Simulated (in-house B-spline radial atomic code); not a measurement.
**Ac⁵⁴⁺: binding energies from hole states**

Aim: binding energies of the shells of Ac⁵⁴⁺, from runs with electrons taken out, set against the orbital energies of the parent.

The numbers are computed with in-house B-spline radial atomic code version 1 (Dirac-Hartree-Fock, average of configuration, Fermi nucleus, basis-set limit), except any that are marked as measured or tabulated.

## Step 1: The atom as given

* element: actinium (Z = 89)
* charge: +54
* electrons: 35
* configuration: [Ar] 3d10 4s2 4p5
* Hamiltonian: Dirac-Coulomb
* nucleus: Fermi, rms radius 5.670 fm

The outer shells:

[Ar] 3d10 4s2 4p5
```
[Ar] core
3d [↑↓][↑↓][↑↓][↑↓][↑↓]
4s [↑↓]
4p [↑↓][↑↓][↑ ]
```

The boxes draw the filling by Hund's rule, which heavy ions in jj coupling don't follow; these runs average over all states of the configuration.

The run's settings:

```ini
Z = 89
electrons = 35.0
configuration = [Ar] 3d10 4s2 4p5
hamiltonian = dirac
method = hf
spin_polarised = False
nucleus = fermi
rms_radius = 5.669742287528599
mass_number = 227
atomic_mass = 227.027750594
speed_of_light = 137.035999084
```

This reference run was done before. Its total energy is -23523.225647 hartree, and its levels are (the highest eight at most):

```tsv
orbital	occupation	energy (eV)	<r> (bohr)
3s1/2	2	-7906.50	0.1521
3p1/2	2	-7571.71	0.1432
3p3/2	4	-6791.04	0.1595
3d3/2	4	-6271.71	0.1378
3d5/2	6	-6110.51	0.1427
4s1/2	2	-3753.81	0.3054
4p1/2	1.66667	-3599.05	0.3006
4p3/2	3.33333	-3340.44	0.3242
```

## Step 2: The 1s hole

Settings: those of step 1 with these lines changed.

```diff
@@ -1,4 +1,4 @@
 Z = 89
-electrons = 35.0
-configuration = [Ar] 3d10 4s2 4p5
+electrons = 34.0
+configuration = 1s1 2s2 2p6 3s2 3p6 3d10 4s2 4p5
 hamiltonian = dirac
```

From the run's result record (rounded, not every field):

```text
status: converged
iterations: 8
energy [hartree]: {"total": -19464.4735818, "kinetic": 23402.3797562, "nuclear": -46463.8942354, "coulomb": 3846.54153146, "exact_exchange": -249.500634085}
breit [hartree]: {"gaunt": 18.19527, "retardation": -2.366694, "frequency_dependence": -0.46631}
qed [hartree]: {"self_energy": 18.44574, "uehling": -4.230273, "wichmann_kroll": 0.2164045}
recoil [hartree]: 0.03139568
total_with_corrections [hartree]: -19434.648053
orbitals [hartree, bohr; first row names the columns]:
  - ["name", "occ", "eps", "<r>"]
  - ["1s1/2", 1.0, -4123.4617, 0.014305]
  - ["2s1/2", 2.0, -862.91636, 0.058808]
  - ["2p1/2", 2.0, -839.78247, 0.047653]
  - ["2p3/2", 4.0, -715.04132, 0.057411]
  - ["3s1/2", 2.0, -298.49216, 0.15041]
  - ["3p1/2", 2.0, -287.14543, 0.14107]
  - ["3p3/2", 4.0, -257.1966, 0.15744]
  - ["3d3/2", 4.0, -238.07933, 0.13572]
  - ["3d5/2", 6.0, -231.82779, 0.14067]
  - ["4s1/2", 2.0, -142.18963, 0.30152]
  - ["4p1/2", 1.6667, -136.77393, 0.29585]
  - ["4p3/2", 3.3333, -126.81798, 0.31941]
sum_r [bohr^k]: {"-1": 522.1334, "1": 5.217308, "2": 1.223501}
energy_minus_base [hartree]: 4058.75207
energy_minus_base_with_corrections [hartree]: 4034.56995
```

Wall time 0.41 s (1 thread, shared host).

energy_minus_base is the energy less that of the reference run.

## Step 3: The 2s hole

Settings: those of step 2 with these lines changed.

```diff
@@ -2,3 +2,3 @@
 electrons = 34.0
-configuration = 1s1 2s2 2p6 3s2 3p6 3d10 4s2 4p5
+configuration = 1s2 2s1 2p6 3s2 3p6 3d10 4s2 4p5
 hamiltonian = dirac
```

From the record:

```text
status: converged
iterations: 8
energy [hartree]: {"total": -22679.7165941, "kinetic": 27509.2650369, "nuclear": -53893.1348807, "coulomb": 3997.57246593, "exact_exchange": -293.419216157}
breit [hartree]: {"gaunt": 33.56211, "retardation": -3.477052, "frequency_dependence": -0.8824709}
qed [hartree]: {"self_energy": 27.66711, "uehling": -6.565, "wichmann_kroll": 0.3369485}
recoil [hartree]: 0.03331775
total_with_corrections [hartree]: -22629.0416369
orbitals [hartree, bohr; first row names the columns]:
  - ["name", "occ", "eps", "<r>"]
  - ["1s1/2", 2.0, -4079.4742, 0.014332]
  - ["2s1/2", 1.0, -857.95291, 0.059313]
  - ["2p1/2", 2.0, -829.90113, 0.048113]
  - ["2p3/2", 4.0, -708.83784, 0.0578]
  - ["3s1/2", 2.0, -297.15094, 0.15092]
  - ["3p1/2", 2.0, -285.51891, 0.14187]
  - ["3p3/2", 4.0, -256.20738, 0.15804]
  - ["3d3/2", 4.0, -237.80601, 0.13605]
  - ["3d5/2", 6.0, -231.63788, 0.14093]
  - ["4s1/2", 2.0, -141.76995, 0.30237]
  - ["4p1/2", 1.6667, -136.26272, 0.29698]
  - ["4p3/2", 3.3333, -126.493, 0.32025]
sum_r [bohr^k]: {"-1": 605.6444, "1": 5.190125, "2": 1.227138}
energy_minus_base [hartree]: 843.509053
energy_minus_base_with_corrections [hartree]: 840.176361
```

Wall time 0.41 s (1 thread, shared host).

## Step 4: The 2p1/2 hole

In configurations, a minus sign after the shell means j = l − 1/2 and a plus sign j = l + 1/2; the count of electrons follows.

Settings: those of step 3 with these lines changed.

```diff
@@ -2,3 +2,3 @@
 electrons = 34.0
-configuration = 1s2 2s1 2p6 3s2 3p6 3d10 4s2 4p5
+configuration = 1s2 2s2 2p-1 2p+4 3s2 3p6 3d10 4s2 4p5
 hamiltonian = dirac
```

From the record:

```text
status: converged
iterations: 8
energy [hartree]: {"total": -22707.775993, "kinetic": 27554.7028084, "nuclear": -53941.7708472, "coulomb": 3973.6241133, "exact_exchange": -294.332067408}
breit [hartree]: {"gaunt": 32.15818, "retardation": -3.321735, "frequency_dependence": -0.8635951}
qed [hartree]: {"self_energy": 29.29983, "uehling": -6.943264, "wichmann_kroll": 0.354728}
recoil [hartree]: 0.0361129
total_with_corrections [hartree]: -22657.0557334
orbitals [hartree, bohr; first row names the columns]:
  - ["name", "occ", "eps", "<r>"]
  - ["1s1/2", 2.0, -4084.1535, 0.014321]
  - ["2s1/2", 2.0, -857.77777, 0.059107]
  - ["2p1/2", 1.0, -833.39321, 0.048278]
  - ["2p3/2", 4.0, -711.11773, 0.057703]
  - ["3s1/2", 2.0, -297.59412, 0.15084]
  - ["3p1/2", 2.0, -285.45538, 0.14171]
  - ["3p3/2", 4.0, -256.49077, 0.15788]
  - ["3d3/2", 4.0, -237.75298, 0.13605]
  - ["3d5/2", 6.0, -231.80639, 0.14078]
  - ["4s1/2", 2.0, -141.89887, 0.30213]
  - ["4p1/2", 1.6667, -136.26074, 0.29693]
  - ["4p3/2", 3.3333, -126.5838, 0.32002]
sum_r [bohr^k]: {"-1": 606.1976, "1": 5.197345, "2": 1.226783}
energy_minus_base [hartree]: 815.449654
energy_minus_base_with_corrections [hartree]: 812.162265
```

It took 0.41 s on 1 thread, shared host.

## Step 5: The 2p3/2 hole

Settings: those of step 4 with these lines changed.

```diff
@@ -2,3 +2,3 @@
 electrons = 34.0
-configuration = 1s2 2s2 2p-1 2p+4 3s2 3p6 3d10 4s2 4p5
+configuration = 1s2 2s2 2p-2 2p+3 3s2 3p6 3d10 4s2 4p5
 hamiltonian = dirac
```

From the record:

```text
status: converged
iterations: 8
energy [hartree]: {"total": -22827.4387541, "kinetic": 28001.0161895, "nuclear": -54528.253568, "coulomb": 3997.0907631, "exact_exchange": -297.292138611}
breit [hartree]: {"gaunt": 33.40146, "retardation": -3.317772, "frequency_dependence": -0.6817738}
qed [hartree]: {"self_energy": 29.26813, "uehling": -6.99991, "wichmann_kroll": 0.3581365}
recoil [hartree]: 0.03538556
total_with_corrections [hartree]: -22775.3751005
orbitals [hartree, bohr; first row names the columns]:
  - ["name", "occ", "eps", "<r>"]
  - ["1s1/2", 2.0, -4079.3154, 0.014326]
  - ["2s1/2", 2.0, -856.55246, 0.059158]
  - ["2p1/2", 2.0, -830.94864, 0.048112]
  - ["2p3/2", 3.0, -710.08773, 0.05807]
  - ["3s1/2", 2.0, -297.39127, 0.15094]
  - ["3p1/2", 2.0, -285.58951, 0.14183]
  - ["3p3/2", 4.0, -256.13213, 0.15789]
  - ["3d3/2", 4.0, -237.88257, 0.13599]
  - ["3d5/2", 6.0, -231.55087, 0.14099]
  - ["4s1/2", 2.0, -141.8342, 0.30227]
  - ["4p1/2", 1.6667, -136.28311, 0.29694]
  - ["4p3/2", 3.3333, -126.48341, 0.32022]
sum_r [bohr^k]: {"-1": 612.788, "1": 5.191214, "2": 1.227163}
energy_minus_base [hartree]: 695.786893
energy_minus_base_with_corrections [hartree]: 693.842898
```

Run time: 0.41 s. Hardware: 1 thread, shared host.

## Step 6: The 3s hole

Settings: those of step 5 with these lines changed.

```diff
@@ -2,3 +2,3 @@
 electrons = 34.0
-configuration = 1s2 2s2 2p-2 2p+3 3s2 3p6 3d10 4s2 4p5
+configuration = 1s2 2s2 2p6 3s1 3p6 3d10 4s2 4p5
 hamiltonian = dirac
```

From the record:

```text
status: converged
iterations: 8
energy [hartree]: {"total": -23232.8621006, "kinetic": 28322.5626662, "nuclear": -55354.7317124, "coulomb": 4107.05855877, "exact_exchange": -307.751613242}
breit [hartree]: {"gaunt": 35.23319, "retardation": -3.626764, "frequency_dependence": -0.8606665}
qed [hartree]: {"self_energy": 28.99982, "uehling": -6.885841, "wichmann_kroll": 0.3527035}
recoil [hartree]: 0.03432762
total_with_corrections [hartree]: -23179.6153234
orbitals [hartree, bohr; first row names the columns]:
  - ["name", "occ", "eps", "<r>"]
  - ["1s1/2", 2.0, -4068.9399, 0.014332]
  - ["2s1/2", 2.0, -850.96564, 0.059357]
  - ["2p1/2", 2.0, -823.53247, 0.048294]
  - ["2p3/2", 4.0, -703.48878, 0.058015]
  - ["3s1/2", 1.0, -296.08244, 0.15198]
  - ["3p1/2", 2.0, -283.30287, 0.14263]
  - ["3p3/2", 4.0, -254.34532, 0.15891]
  - ["3d3/2", 4.0, -235.95867, 0.13704]
  - ["3d5/2", 6.0, -229.95687, 0.1419]
  - ["4s1/2", 2.0, -141.30577, 0.30294]
  - ["4p1/2", 1.6667, -135.76816, 0.29803]
  - ["4p3/2", 3.3333, -126.05604, 0.32129]
sum_r [bohr^k]: {"-1": 622.0723, "1": 5.121989, "2": 1.215372}
energy_minus_base [hartree]: 290.363547
energy_minus_base_with_corrections [hartree]: 289.602675
```

Wall time 0.41 s (1 thread, shared host).

## Step 7: The 3p1/2 hole

Settings: those of step 6 with these lines changed.

```diff
@@ -2,3 +2,3 @@
 electrons = 34.0
-configuration = 1s2 2s2 2p6 3s1 3p6 3d10 4s2 4p5
+configuration = 1s2 2s2 2p6 3s2 3p-1 3p+4 3d10 4s2 4p5
 hamiltonian = dirac
```

From the record:

```text
status: converged
iterations: 8
energy [hartree]: {"total": -23245.1975014, "kinetic": 28340.9854466, "nuclear": -55376.4217813, "coulomb": 4098.56348728, "exact_exchange": -308.324654045}
breit [hartree]: {"gaunt": 34.94464, "retardation": -3.596922, "frequency_dependence": -0.8652581}
qed [hartree]: {"self_energy": 29.3847, "uehling": -6.9754, "wichmann_kroll": 0.3568562}
recoil [hartree]: 0.03494748
total_with_corrections [hartree]: -23191.9139423
orbitals [hartree, bohr; first row names the columns]:
  - ["name", "occ", "eps", "<r>"]
  - ["1s1/2", 2.0, -4069.8774, 0.01433]
  - ["2s1/2", 2.0, -851.63385, 0.059298]
  - ["2p1/2", 2.0, -823.68502, 0.048334]
  - ["2p3/2", 4.0, -703.98361, 0.058]
  - ["3s1/2", 2.0, -295.60547, 0.15157]
  - ["3p1/2", 1.0, -284.10786, 0.14304]
  - ["3p3/2", 4.0, -254.833, 0.15879]
  - ["3d3/2", 4.0, -235.80887, 0.13696]
  - ["3d5/2", 6.0, -230.2221, 0.14182]
  - ["4s1/2", 2.0, -141.43096, 0.30306]
  - ["4p1/2", 1.6667, -135.69616, 0.29774]
  - ["4p3/2", 3.3333, -126.11717, 0.32117]
sum_r [bohr^k]: {"-1": 622.3176, "1": 5.128969, "2": 1.217067}
energy_minus_base [hartree]: 278.028146
energy_minus_base_with_corrections [hartree]: 277.304056
```

It took 0.41 s on 1 thread, shared host.

## Step 8: The 3p3/2 hole

Settings: those of step 7 with these lines changed.

```diff
@@ -2,3 +2,3 @@
 electrons = 34.0
-configuration = 1s2 2s2 2p6 3s2 3p-1 3p+4 3d10 4s2 4p5
+configuration = 1s2 2s2 2p6 3s2 3p-2 3p+3 3d10 4s2 4p5
 hamiltonian = dirac
```

From the record:

```text
status: converged
iterations: 8
energy [hartree]: {"total": -23273.8374825, "kinetic": 28448.2541918, "nuclear": -55524.4900558, "coulomb": 4112.07269442, "exact_exchange": -309.674312942}
breit [hartree]: {"gaunt": 35.21475, "retardation": -3.596714, "frequency_dependence": -0.8144006}
qed [hartree]: {"self_energy": 29.38237, "uehling": -6.991009, "wichmann_kroll": 0.3577828}
recoil [hartree]: 0.0346904
total_with_corrections [hartree]: -23220.2500209
orbitals [hartree, bohr; first row names the columns]:
  - ["name", "occ", "eps", "<r>"]
  - ["1s1/2", 2.0, -4068.6347, 0.014331]
  - ["2s1/2", 2.0, -851.01127, 0.059315]
  - ["2p1/2", 2.0, -823.41514, 0.048292]
  - ["2p3/2", 4.0, -703.20842, 0.058065]
  - ["3s1/2", 2.0, -295.33606, 0.15162]
  - ["3p1/2", 2.0, -283.51915, 0.14266]
  - ["3p3/2", 3.0, -254.64998, 0.15987]
  - ["3d3/2", 4.0, -235.88504, 0.13709]
  - ["3d5/2", 6.0, -229.71183, 0.14192]
  - ["4s1/2", 2.0, -141.36248, 0.30321]
  - ["4p1/2", 1.6667, -135.75366, 0.29807]
  - ["4p3/2", 3.3333, -126.00918, 0.32049]
sum_r [bohr^k]: {"-1": 623.9815, "1": 5.115667, "2": 1.21296}
energy_minus_base [hartree]: 249.388165
energy_minus_base_with_corrections [hartree]: 248.967977
```

It took 0.41 s on 1 thread, shared host.

## Step 9: The 3d3/2 hole

Settings: those of step 8 with these lines changed.

```diff
@@ -2,3 +2,3 @@
 electrons = 34.0
-configuration = 1s2 2s2 2p6 3s2 3p-2 3p+3 3d10 4s2 4p5
+configuration = 1s2 2s2 2p6 3s2 3p6 3d-3 3d+6 4s2 4p5
 hamiltonian = dirac
```

From the record:

```text
status: converged
iterations: 8
energy [hartree]: {"total": -23292.9934592, "kinetic": 28470.2464937, "nuclear": -55551.5834808, "coulomb": 4098.82126117, "exact_exchange": -310.477733374}
breit [hartree]: {"gaunt": 35.34784, "retardation": -3.636864, "frequency_dependence": -0.8554732}
qed [hartree]: {"self_energy": 29.45362, "uehling": -6.991605, "wichmann_kroll": 0.3578529}
recoil [hartree]: 0.0348385
total_with_corrections [hartree]: -23239.2832434
orbitals [hartree, bohr; first row names the columns]:
  - ["name", "occ", "eps", "<r>"]
  - ["1s1/2", 2.0, -4068.592, 0.014332]
  - ["2s1/2", 2.0, -851.6825, 0.059316]
  - ["2p1/2", 2.0, -823.75558, 0.048287]
  - ["2p3/2", 4.0, -704.03658, 0.05802]
  - ["3s1/2", 2.0, -296.03492, 0.1515]
  - ["3p1/2", 2.0, -283.5797, 0.14259]
  - ["3p3/2", 4.0, -254.9724, 0.15874]
  - ["3d3/2", 3.0, -236.3583, 0.1369]
  - ["3d5/2", 6.0, -230.41715, 0.14173]
  - ["4s1/2", 2.0, -141.46866, 0.30301]
  - ["4p1/2", 1.6667, -135.8133, 0.29792]
  - ["4p3/2", 3.3333, -126.13618, 0.32114]
sum_r [bohr^k]: {"-1": 624.2859, "1": 5.133158, "2": 1.218209}
energy_minus_base [hartree]: 230.232188
energy_minus_base_with_corrections [hartree]: 229.934755
```

Wall time 0.41 s (1 thread, shared host).

## Step 10: The 3d5/2 hole

Settings: those of step 9 with these lines changed.

```diff
@@ -2,3 +2,3 @@
 electrons = 34.0
-configuration = 1s2 2s2 2p6 3s2 3p6 3d-3 3d+6 4s2 4p5
+configuration = 1s2 2s2 2p6 3s2 3p6 3d-4 3d+5 4s2 4p5
 hamiltonian = dirac
```

From the record:

```text
status: converged
iterations: 8
energy [hartree]: {"total": -23298.8972291, "kinetic": 28488.2545711, "nuclear": -55579.6228774, "coulomb": 4103.1996718, "exact_exchange": -310.728594667}
breit [hartree]: {"gaunt": 35.44531, "retardation": -3.637789, "frequency_dependence": -0.8513068}
qed [hartree]: {"self_energy": 29.43842, "uehling": -6.99131, "wichmann_kroll": 0.3578386}
recoil [hartree]: 0.03482256
total_with_corrections [hartree]: -23245.1012449
orbitals [hartree, bohr; first row names the columns]:
  - ["name", "occ", "eps", "<r>"]
  - ["1s1/2", 2.0, -4068.2717, 0.014332]
  - ["2s1/2", 2.0, -851.44051, 0.059321]
  - ["2p1/2", 2.0, -823.72628, 0.04831]
  - ["2p3/2", 4.0, -703.63686, 0.058013]
  - ["3s1/2", 2.0, -295.95628, 0.15152]
  - ["3p1/2", 2.0, -283.91761, 0.14257]
  - ["3p3/2", 4.0, -254.72071, 0.15882]
  - ["3d3/2", 4.0, -236.33958, 0.13693]
  - ["3d5/2", 5.0, -230.28065, 0.14179]
  - ["4s1/2", 2.0, -141.44827, 0.30305]
  - ["4p1/2", 1.6667, -135.82614, 0.29792]
  - ["4p3/2", 3.3333, -126.10084, 0.32121]
sum_r [bohr^k]: {"-1": 624.6009, "1": 5.129414, "2": 1.217253}
energy_minus_base [hartree]: 224.328418
energy_minus_base_with_corrections [hartree]: 224.116753
```

It took 0.4 s on 1 thread, shared host.

## Step 11: The 4s hole

Settings: those of step 10 with these lines changed.

```diff
@@ -2,3 +2,3 @@
 electrons = 34.0
-configuration = 1s2 2s2 2p6 3s2 3p6 3d-4 3d+5 4s2 4p5
+configuration = 1s2 2s2 2p6 3s2 3p6 3d10 4s1 4p5
 hamiltonian = dirac
```

From the record:

```text
status: converged
iterations: 8
energy [hartree]: {"total": -23385.2997677, "kinetic": 28536.4120103, "nuclear": -55786.5636316, "coulomb": 4180.6624034, "exact_exchange": -315.810549856}
breit [hartree]: {"gaunt": 35.54436, "retardation": -3.655814, "frequency_dependence": -0.855185}
qed [hartree]: {"self_energy": 29.28609, "uehling": -6.953588, "wichmann_kroll": 0.3559984}
recoil [hartree]: 0.03466366
total_with_corrections [hartree]: -23331.5432381
orbitals [hartree, bohr; first row names the columns]:
  - ["name", "occ", "eps", "<r>"]
  - ["1s1/2", 2.0, -4065.2673, 0.014332]
  - ["2s1/2", 2.0, -848.20001, 0.059346]
  - ["2p1/2", 2.0, -820.45287, 0.048317]
  - ["2p3/2", 4.0, -700.54464, 0.058048]
  - ["3s1/2", 2.0, -293.90177, 0.15209]
  - ["3p1/2", 2.0, -281.7243, 0.14304]
  - ["3p3/2", 4.0, -252.96886, 0.15933]
  - ["3d3/2", 4.0, -233.98787, 0.13758]
  - ["3d5/2", 6.0, -228.04394, 0.14247]
  - ["4s1/2", 1.0, -140.84319, 0.30412]
  - ["4p1/2", 1.6667, -134.84828, 0.29936]
  - ["4p3/2", 3.3333, -125.24883, 0.32285]
sum_r [bohr^k]: {"-1": 626.9255, "1": 4.988114, "2": 1.147172}
energy_minus_base [hartree]: 137.925879
energy_minus_base_with_corrections [hartree]: 137.67476
```

Wall time 0.43 s (1 thread, shared host).

Radial density 4πr²n(r) and radial functions P(r) = rR(r):

```tsv
r (bohr)	4πr²n	4s1/2	4p3/2
0.00115	23.06	0.3252	0.0083
0.00165	36.64	0.4049	0.0161
0.00237	55.99	0.4909	0.0309
0.00341	80.99	0.5713	0.0585
0.00490	108.1	0.6216	0.1085
0.00705	129.4	0.6020	0.1954
0.0101	135.1	0.4605	0.3342
0.0146	124.9	0.1388	0.5403
0.0209	120.3	-0.3356	0.7765
0.0301	144.5	-0.8151	0.9406
0.0432	167.8	-0.9131	0.8015
0.0621	142.0	-0.2494	0.1311
0.0892	128.8	0.9277	-0.8900
0.128	149.9	1.2958	-1.2908
0.184	87.81	-0.2104	-0.0774
0.265	38.14	-2.0319	1.7707
0.381	20.01	-1.7375	1.8649
0.547	2.023	-0.4831	0.6472
0.786	0.01687	-0.0353	0.0629
1.13	4.574e-06	-0.0004	0.0011
```

On the record's full grid the radial density has clear maxima near r = 0.010, 0.043, 0.13 bohr.

## Step 12: The 4p hole

Settings: those of step 11 with these lines changed.

```diff
@@ -2,3 +2,3 @@
 electrons = 34.0
-configuration = 1s2 2s2 2p6 3s2 3p6 3d10 4s1 4p5
+configuration = 1s2 2s2 2p6 3s2 3p6 3d10 4s2 4p4
 hamiltonian = dirac
```

From the record:

```text
status: converged
iterations: 8
energy [hartree]: {"total": -23397.323325, "kinetic": 28567.9815776, "nuclear": -55831.7899974, "coulomb": 4183.66767799, "exact_exchange": -317.182583164}
breit [hartree]: {"gaunt": 35.51303, "retardation": -3.645684, "frequency_dependence": -0.8454256}
qed [hartree]: {"self_energy": 29.41216, "uehling": -6.986561, "wichmann_kroll": 0.3575678}
recoil [hartree]: 0.03480124
total_with_corrections [hartree]: -23343.4834352
orbitals [hartree, bohr; first row names the columns]:
  - ["name", "occ", "eps", "<r>"]
  - ["1s1/2", 2.0, -4065.2347, 0.014332]
  - ["2s1/2", 2.0, -848.20056, 0.059337]
  - ["2p1/2", 2.0, -820.38339, 0.048318]
  - ["2p3/2", 4.0, -700.47404, 0.058049]
  - ["3s1/2", 2.0, -293.91258, 0.15194]
  - ["3p1/2", 2.0, -281.62416, 0.14305]
  - ["3p3/2", 4.0, -252.87437, 0.15936]
  - ["3d3/2", 4.0, -233.90287, 0.13759]
  - ["3d5/2", 6.0, -227.95997, 0.14247]
  - ["4s1/2", 2.0, -140.47167, 0.30436]
  - ["4p1/2", 1.3333, -134.99341, 0.29936]
  - ["4p3/2", 2.6667, -125.4105, 0.32272]
sum_r [bohr^k]: {"-1": 627.4342, "1": 4.977215, "2": 1.138724}
energy_minus_base [hartree]: 125.902322
energy_minus_base_with_corrections [hartree]: 125.734563
```

Run time: 0.37 s. Hardware: 1 thread, shared host.

## Step 13: Binding energies

| hole | ΔSCF (eV) | with Breit, QED, recoil (eV) | −ε of the parent (eV) | −ε less ΔSCF (eV) |
| --- | --- | --- | --- | --- |
| 1s | 110444.3 | 109786.2 | 110507.0 | 62.78 |
| 2s | 22953.1 | 22862.4 | 22977.3 | 24.27 |
| 2p1/2 | 22189.5 | 22100.1 | 22218.8 | 29.31 |
| 2p3/2 | 18933.3 | 18880.4 | 18957.7 | 24.34 |
| 3s | 7901.19 | 7880.49 | 7906.50 | 5.31 |
| 3p1/2 | 7565.53 | 7545.83 | 7571.71 | 6.18 |
| 3p3/2 | 6786.20 | 6774.76 | 6791.04 | 4.85 |
| 3d3/2 | 6264.94 | 6256.84 | 6271.71 | 6.77 |
| 3d5/2 | 6104.29 | 6098.53 | 6110.51 | 6.22 |
| 4s | 3753.15 | 3746.32 | 3753.81 | 0.66 |
| 4p | 3425.98 | 3421.41 | - | - |

**Reading.** Every ΔSCF value lies below −ε, since the other electrons relax into the hole: by 62.8 eV for 1s and 0.66 eV for 4s. The spin-orbit splitting of the 2p hole is 3219.63 eV with those corrections. Two partly filled shells share a symmetry and can mix in the average, which may lower the energy, in these hole states: 2p1/2; 2p3/2; 3p1/2; 3p3/2. A dash stands where an open shell is averaged over j, so that no single parent level belongs to the hole. Values are for the free ion, measured from the vacuum level.
